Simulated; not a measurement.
# C2H3ClSi: a spread of methods and bases

Aim: run C2H3ClSi under a spread of inputs, and see what each costs and gives.

The runs use an electronic-structure code, Gaussian basis; the settings change from run to run.

1 further run of the same task is left out (it didn't finish).

## Step 1: The relaxed structure

The structure was relaxed beforehand with PBE0-D4 in a triple-zeta def2 set.

7 atoms, charge 0, spin multiplicity 1.

Atoms are counted from 1 here; the program's logs count them from 0.

Bond lengths: Cl1–Si2 2.048 Å, Si2–C3 1.787 Å, Si2–C4 1.787 Å, Si2–H5 1.473 Å, C3–C4 1.341 Å, C3–H6 1.083 Å, C4–H7 1.083 Å. Angles: Cl1–Si2–C3 122.2°, Cl1–Si2–C4 122.2°, Cl1–Si2–H5 107.1°, C3–Si2–C4 44.1°, C3–Si2–H5 124.7°, C4–Si2–H5 124.7°, Si2–C3–C4 68.0°, Si2–C3–H6 157.2°, C4–C3–H6 134.8°, Si2–C4–C3 68.0°, Si2–C4–H7 157.2°, C3–C4–H7 134.8°.

As a file:

```xyz
7
charge 0, multiplicity 1
Cl   -1.8271   -1.7593   -0.5593
Si   -0.6946   -0.0529   -0.5209
C     0.2829    0.4102    0.9021
C     1.0411   -0.0706   -0.0943
H    -1.3179    0.9005   -1.4553
H     0.4774    0.7662    1.9067
H     2.0994   -0.2623   -0.2248
```

## Step 2: B97/6-31G*

This run has multiplicity 3, finite nuclei, high accuracy.

The input, in.yaml:

```yaml
crystal:
  periodic: [false, false, false]
  atoms:
    - {symbol: Cl, position_ang: [-1.827063, -1.759344, -0.559288]}
    - {symbol: Si, position_ang: [-0.694585, -0.052909, -0.520917]}
    - {symbol: C, position_ang: [0.282876, 0.410234, 0.902146]}
    - {symbol: C, position_ang: [1.041133, -0.070567, -0.094293]}
    - {symbol: H, position_ang: [-1.317916, 0.900508, -1.455289]}
    - {symbol: H, position_ang: [0.477428, 0.766235, 1.906720]}
    - {symbol: H, position_ang: [2.099427, -0.262258, -0.224775]}
basis:
  gaussian: {orbitals: "6-31G*", nuclear_model: gaussian}
magnetization: {spin_polarized: true, initial_magnetization: 2}
hamiltonian: {xc: {name: B97}}
accuracy: high
```

Launch:

```
> dft run in.yaml --threads 2 --pin off --events-out ev --progress --plain --max-ram 4352MiB
```

The program printed:

```text
Functional definition: B97
  name "B97"
  cite "Becke, J. Chem. Phys. 107, 8554 (1997) doi:10.1063/1.475007"
  parameter cx = 0.1943
  parameter cx0 = 0.8094
  parameter cx1 = 0.5073
  parameter cx2 = 0.7481
  parameter css0 = 0.1737
  parameter css1 = 2.3487
  parameter css2 = -2.4868
  parameter cos0 = 0.9454
  parameter cos1 = 0.7471
  parameter cos2 = -4.5961
  exchange = spin_sum(e_x_unif_s*poly(b97_u_x, cx0, cx1, cx2)) + cx*exact_x
  correlation = spin_sum(e_c_pw_same_spin*poly(b97_u_same, css0, css1, css2))
      + integral(e_c_pw_opposite_spin*poly(b97_u_opposite, cos0, cos1, cos2))
1602 factors; integrals over basis functions are off by at most 4.1e-9 eV
mean field evaluation 1: about -22502.5054 eV, gradient 4.2e1 eV
mean field evaluation 2: about -22448.7875 eV, gradient 9.3e1 eV
mean field evaluation 4: about -22512.6432 eV, gradient 5.6e0 eV
mean field evaluation 8: about -22512.9427 eV, gradient 2.0e-1 eV
mean field evaluation 16: about -22512.9434 eV, gradient 4.2e-3 eV
mean field evaluation 32: about -22512.9434 eV, gradient 1.3e-6 eV
mean field evaluation 64: about -22512.9438 eV, gradient 1.4e0 eV
mean field -22512.96035191 eV, -827.3360331002 hartree, gradient 2.7e-8 eV, S^2 2.008441; 6 other end points of the search recorded, 0 dependent functions left out
reference -22512.96035378 eV, -827.3360331689 hartree; 24, 22 occupied and 50, 52 virtual orbitals, 1602 factors
Total energy: -22512.96035378 eV, -827.3360331689 hartree
```

Wall time 72 s (2 threads of Arm Neoverse V1, shared host); peak memory 0.68 GiB.

⟨S²⟩ 2.008.

## Step 3: RPA/def2-TZVPP

This run has atoms shaken by 0.15 Å.

The input, in.yaml:

```yaml
crystal:
  periodic: [false, false, false]
  atoms:
    - {symbol: Cl, position_ang: [-1.740173, -1.474165, -0.564967]}
    - {symbol: Si, position_ang: [-0.960234, -0.138000, -0.430096]}
    - {symbol: C, position_ang: [0.100072, 0.286664, 1.219557]}
    - {symbol: C, position_ang: [1.006913, -0.032972, -0.184868]}
    - {symbol: H, position_ang: [-1.349117, 0.986549, -1.257546]}
    - {symbol: H, position_ang: [0.392686, 0.825011, 1.754324]}
    - {symbol: H, position_ang: [2.202132, -0.521664, -0.001423]}
basis:
  gaussian: {orbitals: def2-TZVPP}
hamiltonian: {xc: {name: PBE}}
correlation: {method: rpa}
```

Launched as before.

The program printed (excerpt; [...] marks lines left out):

```text
Functional definition: PBE
  name "PBE"
  cite "Perdew, Burke & Ernzerhof, Phys. Rev. Lett. 77, 3865 (1996) doi:10.1103/PhysRevLett.77.3865"
  parent pbe
[...]
1105 factors; integrals over basis functions are off by at most 1.0e-3 eV
[...]
mean field -22501.31959246 eV, -826.9082430806 hartree, gradient 3.3e-6 eV, S^2 0.000000; 0 other end points of the search recorded, 0 dependent functions left out
12 core orbitals not correlated: weight in the atoms' cores, before any rotation towards them, 0.999 or more for the frozen orbitals, at most 0.000 for the correlated occupied ones
reference -22462.16643523 eV, -825.4693910914 hartree; 11, 11 occupied and 165, 165 virtual orbitals, 1105 factors
Total energy: -22491.24320518 eV, -826.5379426783 hartree
```

Run time: 4.4 s. Hardware: 2 threads of Arm Neoverse V1, shared host; peak memory 0.39 GiB.

## Step 4: LC-wPBE/def2-SVPD

The input, in.yaml:

```yaml
crystal:
  periodic: [false, false, false]
  atoms:
    - {symbol: Cl, position_ang: [-1.827063, -1.759344, -0.559288]}
    - {symbol: Si, position_ang: [-0.694585, -0.052909, -0.520917]}
    - {symbol: C, position_ang: [0.282876, 0.410234, 0.902146]}
    - {symbol: C, position_ang: [1.041133, -0.070567, -0.094293]}
    - {symbol: H, position_ang: [-1.317916, 0.900508, -1.455289]}
    - {symbol: H, position_ang: [0.477428, 0.766235, 1.906720]}
    - {symbol: H, position_ang: [2.099427, -0.262258, -0.224775]}
basis:
  gaussian: {orbitals: def2-SVPD}
hamiltonian: {xc: {name: LC-wPBE}}
output: {forces: true}
```

Same command.

The program printed (excerpt; [...] marks lines left out):

```text
Functional definition: LC-wPBE
  name "LC-wPBE"
  cite "Vydrov & Scuseria, J. Chem. Phys. 125, 234109 (2006) doi:10.1063/1.2409292"
  cite "Heyd & Scuseria, J. Chem. Phys. 120, 7274 (2004) doi:10.1063/1.1668634"
  cite "Ernzerhof & Perdew, J. Chem. Phys. 109, 3313 (1998) doi:10.1063/1.476928"
  cite "Perdew, Burke & Ernzerhof, Phys. Rev. Lett. 77, 3865 (1996) doi:10.1103/PhysRevLett.77.3865"
  parent pbe
[...]
1034 factors; their error is unknown
497 factors; integrals over basis functions are off by at most 3.8e-5 eV
[...]
mean field -22507.21980893 eV, -827.1250720368 hartree, gradient 1.3e-5 eV, S^2 0.000000; 0 other end points of the search recorded, 0 dependent functions left out
[...]
reference -22507.21980894 eV, -827.1250720370 hartree; 23, 23 occupied and 92, 92 virtual orbitals, 1034 factors
Total energy: -22507.21980894 eV, -827.1250720370 hartree
Atom 0 at    -1.827063    -1.759344    -0.559288 Å, force    -0.158971    -0.261660     0.005271 eV/Å
Atom 1 at    -0.694585    -0.052909    -0.520917 Å, force     0.146548     0.297881    -0.032165 eV/Å
Atom 2 at     0.282876     0.410234     0.902146 Å, force    -0.122970    -0.046333    -0.084013 eV/Å
Atom 3 at     1.041133    -0.070567    -0.094293 Å, force    -0.133675    -0.039559    -0.069875 eV/Å
Atom 4 at    -1.317916     0.900508    -1.455289 Å, force    -0.024983    -0.000631    -0.018719 eV/Å
Atom 5 at     0.477428     0.766235     1.906720 Å, force     0.052386     0.085160     0.224133 eV/Å
Atom 6 at     2.099427    -0.262258    -0.224775 Å, force     0.241665    -0.034859    -0.024631 eV/Å
Dipole moment:     0.253412     0.249628     0.072384 e Å
```

It took 2.1 s on 2 threads of Arm Neoverse V1, shared host.

Largest force 0.334 eV/Å, dipole 1.74 D.

## Step 5: PBE/aug-cc-pVDZ

Set apart from the defaults: D3(BJ) with three-body dispersion, the search for lower states set to full.

Changes to in.yaml since step 4:

```diff
@@ -11,4 +11,4 @@
 basis:
-  gaussian: {orbitals: def2-SVPD}
-hamiltonian: {xc: {name: LC-wPBE}}
-output: {forces: true}
+  gaussian: {orbitals: aug-cc-pVDZ}
+hamiltonian: {xc: {name: PBE}, dispersion: d3bjatm}
+scf: {lower_state_search: full}
```

The command is unchanged.

The program printed:

```text
Functional definition: PBE
  name "PBE"
  cite "Perdew, Burke & Ernzerhof, Phys. Rev. Lett. 77, 3865 (1996) doi:10.1103/PhysRevLett.77.3865"
  parent pbe
  parameter kappa = 0.804
  parameter beta = 0.06672455060314922
  exchange = pbe_x(kappa = kappa, mu = beta*pi^2/3)
  correlation = pbe_c(beta = beta)
1300 factors; their error is unknown
mean field evaluation 1: about -22498.7442 eV, gradient 6.5e1 eV
mean field evaluation 2: about -22442.3260 eV, gradient 1.4e2 eV
mean field evaluation 4: about -22510.3070 eV, gradient 1.0e1 eV
mean field evaluation 8: about -22510.6665 eV, gradient 1.7e-1 eV
mean field evaluation 16: about -22510.6115 eV, gradient 1.6e-4 eV
mean field -22510.61151147 eV, -827.2497148062 hartree, gradient 3.5e-5 eV, S^2 0.000000; 0 other end points of the search recorded, 0 dependent functions left out
reference -22510.61159976 eV, -827.2497180506 hartree; 23, 23 occupied and 104, 104 virtual orbitals, 1300 factors
Total energy: -22510.77434052 eV, -827.2556986634 hartree
```

Wall time 2.2 s (2 threads of Arm Neoverse V1, shared host).

## Step 6: B3LYP5/pcseg-2

Set apart from the defaults: a point charge of -1.00 e beside it, high accuracy, the search for lower states set to light.

Changes to in.yaml since step 5:

```diff
@@ -11,4 +11,6 @@
 basis:
-  gaussian: {orbitals: aug-cc-pVDZ}
-hamiltonian: {xc: {name: PBE}, dispersion: d3bjatm}
-scf: {lower_state_search: full}
+  gaussian: {orbitals: pcseg-2, point_charges: [{charge: -1.00, position_ang: [4.934, -0.668, -0.058]}]}
+hamiltonian: {xc: {name: B3LYP5}}
+accuracy: high
+scf: {lower_state_search: light}
+output: {forces: true}
```

Launched as before.

The program printed (excerpt; [...] marks lines left out):

```text
Functional definition: B3LYP5
  name "B3LYP5"
  cite "Stephens, Devlin, Chabalowski & Frisch, J. Phys. Chem. 98, 11623 (1994) doi:10.1021/j100096a001"
  cite "Becke, Phys. Rev. A 38, 3098 (1988) doi:10.1103/PhysRevA.38.3098"
  cite "Lee, Yang & Parr, Phys. Rev. B 37, 785 (1988) doi:10.1103/PhysRevB.37.785"
  cite "Vosko, Wilk & Nusair, Can. J. Phys. 58, 1200 (1980) doi:10.1139/p80-159"
[...]
2948 factors; integrals over basis functions are off by at most 7.5e-9 eV
[...]
mean field -22521.00330905 eV, -827.6316063232 hartree, gradient 8.7e-8 eV, S^2 0.000000; 0 other end points of the search recorded, 0 dependent functions left out
[...]
reference -22521.00334865 eV, -827.6316077785 hartree; 23, 23 occupied and 147, 147 virtual orbitals, 2948 factors
Total energy: -22521.00334865 eV, -827.6316077785 hartree
Atom 0 at    -1.827063    -1.759344    -0.559288 Å, force    -0.404975    -0.447170    -0.056328 eV/Å
Atom 1 at    -0.694585    -0.052909    -0.520917 Å, force     0.442394     0.489644     0.068810 eV/Å
Atom 2 at     0.282876     0.410234     0.902146 Å, force    -0.174823     0.050875     0.036143 eV/Å
Atom 3 at     1.041133    -0.070567    -0.094293 Å, force     0.205316    -0.001378     0.036318 eV/Å
Atom 4 at    -1.317916     0.900508    -1.455289 Å, force    -0.072521    -0.058914     0.002748 eV/Å
Atom 5 at     0.477428     0.766235     1.906720 Å, force     0.043334    -0.030970    -0.061146 eV/Å
Atom 6 at     2.099427    -0.262258    -0.224775 Å, force     0.229754    -0.052013    -0.011180 eV/Å
Dipole moment:     0.611592     0.224719     0.074618 e Å
```

Run time: 16 s. Hardware: 2 threads of Arm Neoverse V1, shared host; peak memory 0.75 GiB.

Largest force 0.663 eV/Å, dipole 3.15 D.

## Step 7: SPW92/def2-SVP

This run has unrestricted orbitals, a point charge of 0.50 e beside it, relativity set to none.

Changes to in.yaml since step 6:

```diff
@@ -11,6 +11,4 @@
 basis:
-  gaussian: {orbitals: pcseg-2, point_charges: [{charge: -1.00, position_ang: [4.934, -0.668, -0.058]}]}
-hamiltonian: {xc: {name: B3LYP5}}
-accuracy: high
-scf: {lower_state_search: light}
-output: {forces: true}
+  gaussian: {orbitals: def2-SVP, point_charges: [{charge: 0.50, position_ang: [6.764, -0.752, -0.823]}]}
+magnetization: {spin_polarized: true, initial_magnetization: 0}
+hamiltonian: {xc: {name: SPW92}, pseudopotentials: {relativity: none}}
```

The command is unchanged.

The program printed:

```text
Functional definition: SPW92
  name "SPW92"
  cite "Dirac, Proc. Camb. Phil. Soc. 26, 376 (1930) doi:10.1017/S0305004100016108"
  cite "Slater, Phys. Rev. 81, 385 (1951) doi:10.1103/PhysRev.81.385"
  cite "Perdew & Wang, Phys. Rev. B 45, 13244 (1992) doi:10.1103/PhysRevB.45.13244"
  exchange = slater_x
  correlation = pw_c
881 factors; their error is unknown
mean field evaluation 1: about -22413.8329 eV, gradient 3.9e1 eV
mean field evaluation 2: about -22384.4882 eV, gradient 7.7e1 eV
mean field evaluation 4: about -22422.3665 eV, gradient 4.2e0 eV
mean field evaluation 8: about -22422.4702 eV, gradient 1.6e-1 eV
mean field evaluation 16: about -22422.4102 eV, gradient 6.9e-5 eV
mean field -22422.41023570 eV, -824.0083777064 hartree, gradient 1.4e-5 eV, S^2 0.000000; 0 other end points of the search recorded, 0 dependent functions left out
reference -22422.41026299 eV, -824.0083787095 hartree; 23, 23 occupied and 56, 56 virtual orbitals, 881 factors
Total energy: -22422.41026299 eV, -824.0083787095 hartree
```

Run time: 0.75 s. Hardware: 2 threads of Arm Neoverse V1, shared host.

⟨S²⟩ 0.000.

## Step 8: B2PLYP/STO-3G

Set apart from the defaults: a point charge of 2.00 e beside it, the search for lower states set to off.

Changes to in.yaml since step 7:

```diff
@@ -11,4 +11,5 @@
 basis:
-  gaussian: {orbitals: def2-SVP, point_charges: [{charge: 0.50, position_ang: [6.764, -0.752, -0.823]}]}
-magnetization: {spin_polarized: true, initial_magnetization: 0}
-hamiltonian: {xc: {name: SPW92}, pseudopotentials: {relativity: none}}
+  gaussian: {orbitals: STO-3G, point_charges: [{charge: 2.00, position_ang: [6.991, -0.771, 0.156]}]}
+hamiltonian: {xc: {name: B2PLYP}}
+scf: {lower_state_search: off}
+output: {forces: true}
```

Same command.

The program printed (excerpt; [...] marks lines left out):

```text
Functional definition: B2PLYP
  name "B2PLYP"
  cite "Grimme, J. Chem. Phys. 124, 034108 (2006) doi:10.1063/1.2148954"
  cite "Becke, Phys. Rev. A 38, 3098 (1988) doi:10.1103/PhysRevA.38.3098"
  cite "Lee, Yang & Parr, Phys. Rev. B 37, 785 (1988) doi:10.1103/PhysRevB.37.785"
[...]
367 factors; integrals over basis functions are off by at most 3.5e-5 eV
[...]
mean field -22254.87807140 eV, -817.8516842259 hartree, gradient 2.1e-6 eV, S^2 0.000000; 0 other end points of the search recorded, 0 dependent functions left out
12 core orbitals not correlated: weight in the atoms' cores, before any rotation towards them, 0.999 or more for the frozen orbitals, at most 0.000 for the correlated occupied ones
reference -22254.87818177 eV, -817.8516882817 hartree; 11, 11 occupied and 8, 8 virtual orbitals, 367 factors
second order -6.06714300 eV of doubles, -0.00000000 eV of singles
[...]
Total energy: -22256.51631038 eV, -817.9118883977 hartree
Atom 0 at    -1.827063    -1.759344    -0.559288 Å, force    -0.440411    -0.997465     0.069186 eV/Å
Atom 1 at    -0.694585    -0.052909    -0.520917 Å, force    -0.132270     1.468592    -0.677759 eV/Å
Atom 2 at     0.282876     0.410234     0.902146 Å, force    -0.139782     0.003208     0.116342 eV/Å
Atom 3 at     1.041133    -0.070567    -0.094293 Å, force    -0.105825    -0.189013    -0.368686 eV/Å
Atom 4 at    -1.317916     0.900508    -1.455289 Å, force     0.484057    -0.415583     0.527942 eV/Å
Atom 5 at     0.477428     0.766235     1.906720 Å, force    -0.095416     0.234091     0.495198 eV/Å
Atom 6 at     2.099427    -0.262258    -0.224775 Å, force     0.430493    -0.090443    -0.166793 eV/Å
Dipole moment:     0.086702     0.422880    -0.018800 e Å
Checks for a lower state left out: starts, cluster_reference, orbital_swaps, neighbouring_geometries, increment
```

It took 1.4 s on 2 threads of Arm Neoverse V1, shared host.

Largest force 1.623 eV/Å, dipole 2.08 D.

## Step 9: LC-wPBE/6-31G

This run has charge +1, multiplicity 2, atoms shaken by 0.08 Å.

The input, in.yaml:

```yaml
crystal:
  periodic: [false, false, false]
  atoms:
    - {symbol: Cl, position_ang: [-1.803521, -1.861856, -0.535807]}
    - {symbol: Si, position_ang: [-0.843049, -0.126334, -0.490500]}
    - {symbol: C, position_ang: [0.415755, 0.497335, 0.844630]}
    - {symbol: C, position_ang: [1.040784, -0.058468, -0.118477]}
    - {symbol: H, position_ang: [-1.359757, 0.921992, -1.351092]}
    - {symbol: H, position_ang: [0.405666, 0.801977, 1.906432]}
    - {symbol: H, position_ang: [2.177200, -0.198084, -0.265396]}
basis:
  gaussian: {orbitals: 6-31G}
total_charge: 1
magnetization: {spin_polarized: true, initial_magnetization: 1}
hamiltonian: {xc: {name: LC-wPBE}}
output: {forces: true}
```

Same command.

The program printed (excerpt; [...] marks lines left out):

```text
Functional definition: LC-wPBE
  name "LC-wPBE"
  cite "Vydrov & Scuseria, J. Chem. Phys. 125, 234109 (2006) doi:10.1063/1.2409292"
  cite "Heyd & Scuseria, J. Chem. Phys. 120, 7274 (2004) doi:10.1063/1.1668634"
  cite "Ernzerhof & Perdew, J. Chem. Phys. 109, 3313 (1998) doi:10.1063/1.476928"
  cite "Perdew, Burke & Ernzerhof, Phys. Rev. Lett. 77, 3865 (1996) doi:10.1103/PhysRevLett.77.3865"
  parent pbe
[...]
630 factors; integrals over basis functions are off by at most 2.3e-4 eV
278 factors; integrals over basis functions are off by at most 1.2e-5 eV
[...]
mean field -22501.02806486 eV, -826.8975296392 hartree, gradient 6.9e-5 eV, S^2 0.753444; 0 other end points of the search recorded, 0 dependent functions left out
[...]
reference -22501.02806487 eV, -826.8975296394 hartree; 23, 22 occupied and 27, 28 virtual orbitals, 630 factors
Total energy: -22501.02806487 eV, -826.8975296394 hartree
Atom 0 at    -1.803521    -1.861856    -0.535807 Å, force    -0.999602    -1.894617     0.192714 eV/Å
Atom 1 at    -0.843049    -0.126334    -0.490500 Å, force     0.279547     1.529396    -1.227968 eV/Å
Atom 2 at     0.415755     0.497335     0.844630 Å, force     0.268132    -0.158182     1.994820 eV/Å
Atom 3 at     1.040784    -0.058468    -0.118477 Å, force     3.188450     0.381574     0.845359 eV/Å
Atom 4 at    -1.359757     0.921992    -1.351092 Å, force    -0.357151     0.259881    -0.253788 eV/Å
Atom 5 at     0.405666     0.801977     1.906432 Å, force    -0.279901     0.120664    -0.783776 eV/Å
Atom 6 at     2.177200    -0.198084    -0.265396 Å, force    -2.099475    -0.238717    -0.767362 eV/Å
Dipole moment:     0.653164     0.759633     0.278035 e Å
```

Run time: 2.1 s. Hardware: 2 threads of Arm Neoverse V1, shared host.

Largest force 3.321 eV/Å, ⟨S²⟩ 0.753.

## Step 10: r2SCAN0/STO-3G

Options: multiplicity 3, a grid of angular degree 23, a point charge of 2.00 e beside it.

The input, in.yaml:

```yaml
crystal:
  periodic: [false, false, false]
  atoms:
    - {symbol: Cl, position_ang: [-1.827063, -1.759344, -0.559288]}
    - {symbol: Si, position_ang: [-0.694585, -0.052909, -0.520917]}
    - {symbol: C, position_ang: [0.282876, 0.410234, 0.902146]}
    - {symbol: C, position_ang: [1.041133, -0.070567, -0.094293]}
    - {symbol: H, position_ang: [-1.317916, 0.900508, -1.455289]}
    - {symbol: H, position_ang: [0.477428, 0.766235, 1.906720]}
    - {symbol: H, position_ang: [2.099427, -0.262258, -0.224775]}
basis:
  gaussian: {orbitals: STO-3G, final_grid: {core_spheres: 8, valence_spheres: 7, degree: 23}, point_charges: [{charge: 2.00, position_ang: [6.867, 0.703, 0.475]}]}
magnetization: {spin_polarized: true, initial_magnetization: 2}
hamiltonian: {xc: {name: r2SCAN0}}
```

Same command.

The program printed (excerpt; [...] marks lines left out):

```text
Functional definition: r2SCAN0
  name "r2SCAN0"
  cite "Bursch, Neugebauer, Ehlert & Grimme, J. Chem. Phys. 156, 134105 (2022) doi:10.1063/5.0086040"
  cite "Furness, Kaplan, Ning, Perdew & Sun, J. Phys. Chem. Lett. 11, 8208 (2020) doi:10.1021/acs.jpclett.0c02405"
  cite "Furness, Kaplan, Ning, Perdew & Sun, J. Phys. Chem. Lett. 11, 9248 (2020) doi:10.1021/acs.jpclett.0c03077"
  parent r2scan
[...]
367 factors; integrals over basis functions are off by at most 3.5e-5 eV
[...]
mean field -22261.78642311 eV, -818.1055614683 hartree, gradient 5.3e-5 eV, S^2 2.022745; 2 other end points of the search recorded, 0 dependent functions left out
reference -22261.78642708 eV, -818.1055616145 hartree; 24, 22 occupied and 7, 9 virtual orbitals, 367 factors
Total energy: -22261.78642708 eV, -818.1055616145 hartree
```

Run time: 1.2 s. Hardware: 2 threads of Arm Neoverse V1, shared host.

⟨S²⟩ 2.023.

## Step 11: All runs side by side

```
            level  charge  multiplicity               geometry  functions  energy (eV)    time
       B97/6-31G*       0             3                relaxed         74   -22512.960    72 s
   RPA/def2-TZVPP       0             1                 shaken        188   -22491.243   4.4 s
LC-wPBE/def2-SVPD       0             1                relaxed        115   -22507.220   2.1 s
  PBE/aug-cc-pVDZ       0             1                relaxed        127   -22510.774   2.2 s
   B3LYP5/pcseg-2       0             1  relaxed, point charge        170   -22521.003    16 s
   SPW92/def2-SVP       0             1  relaxed, point charge         79   -22422.410  0.75 s
    B2PLYP/STO-3G       0             1  relaxed, point charge         31   -22256.516   1.4 s
    LC-wPBE/6-31G       1             2                 shaken         50   -22501.028   2.1 s
   r2SCAN0/STO-3G       0             3  relaxed, point charge         31   -22261.786   1.2 s
```

## Step 12: What came out

```
                                         quantity                   value
                                             runs                       9
                                         quickest  SPW92/def2-SVP, 0.75 s
                                          slowest        B97/6-31G*, 72 s
spread of total energies, same state and geometry                  3.6 eV
```

What this shows: B97/6-31G* took 95 times as long as SPW92/def2-SVP. The jobs differ in tasks and options as well as level. At the PBE0-D4/def2-TZVP geometry and in the same state, runs without warnings or point charges leave forces up to 0.33 eV/Å (LC-wPBE/def2-SVPD).
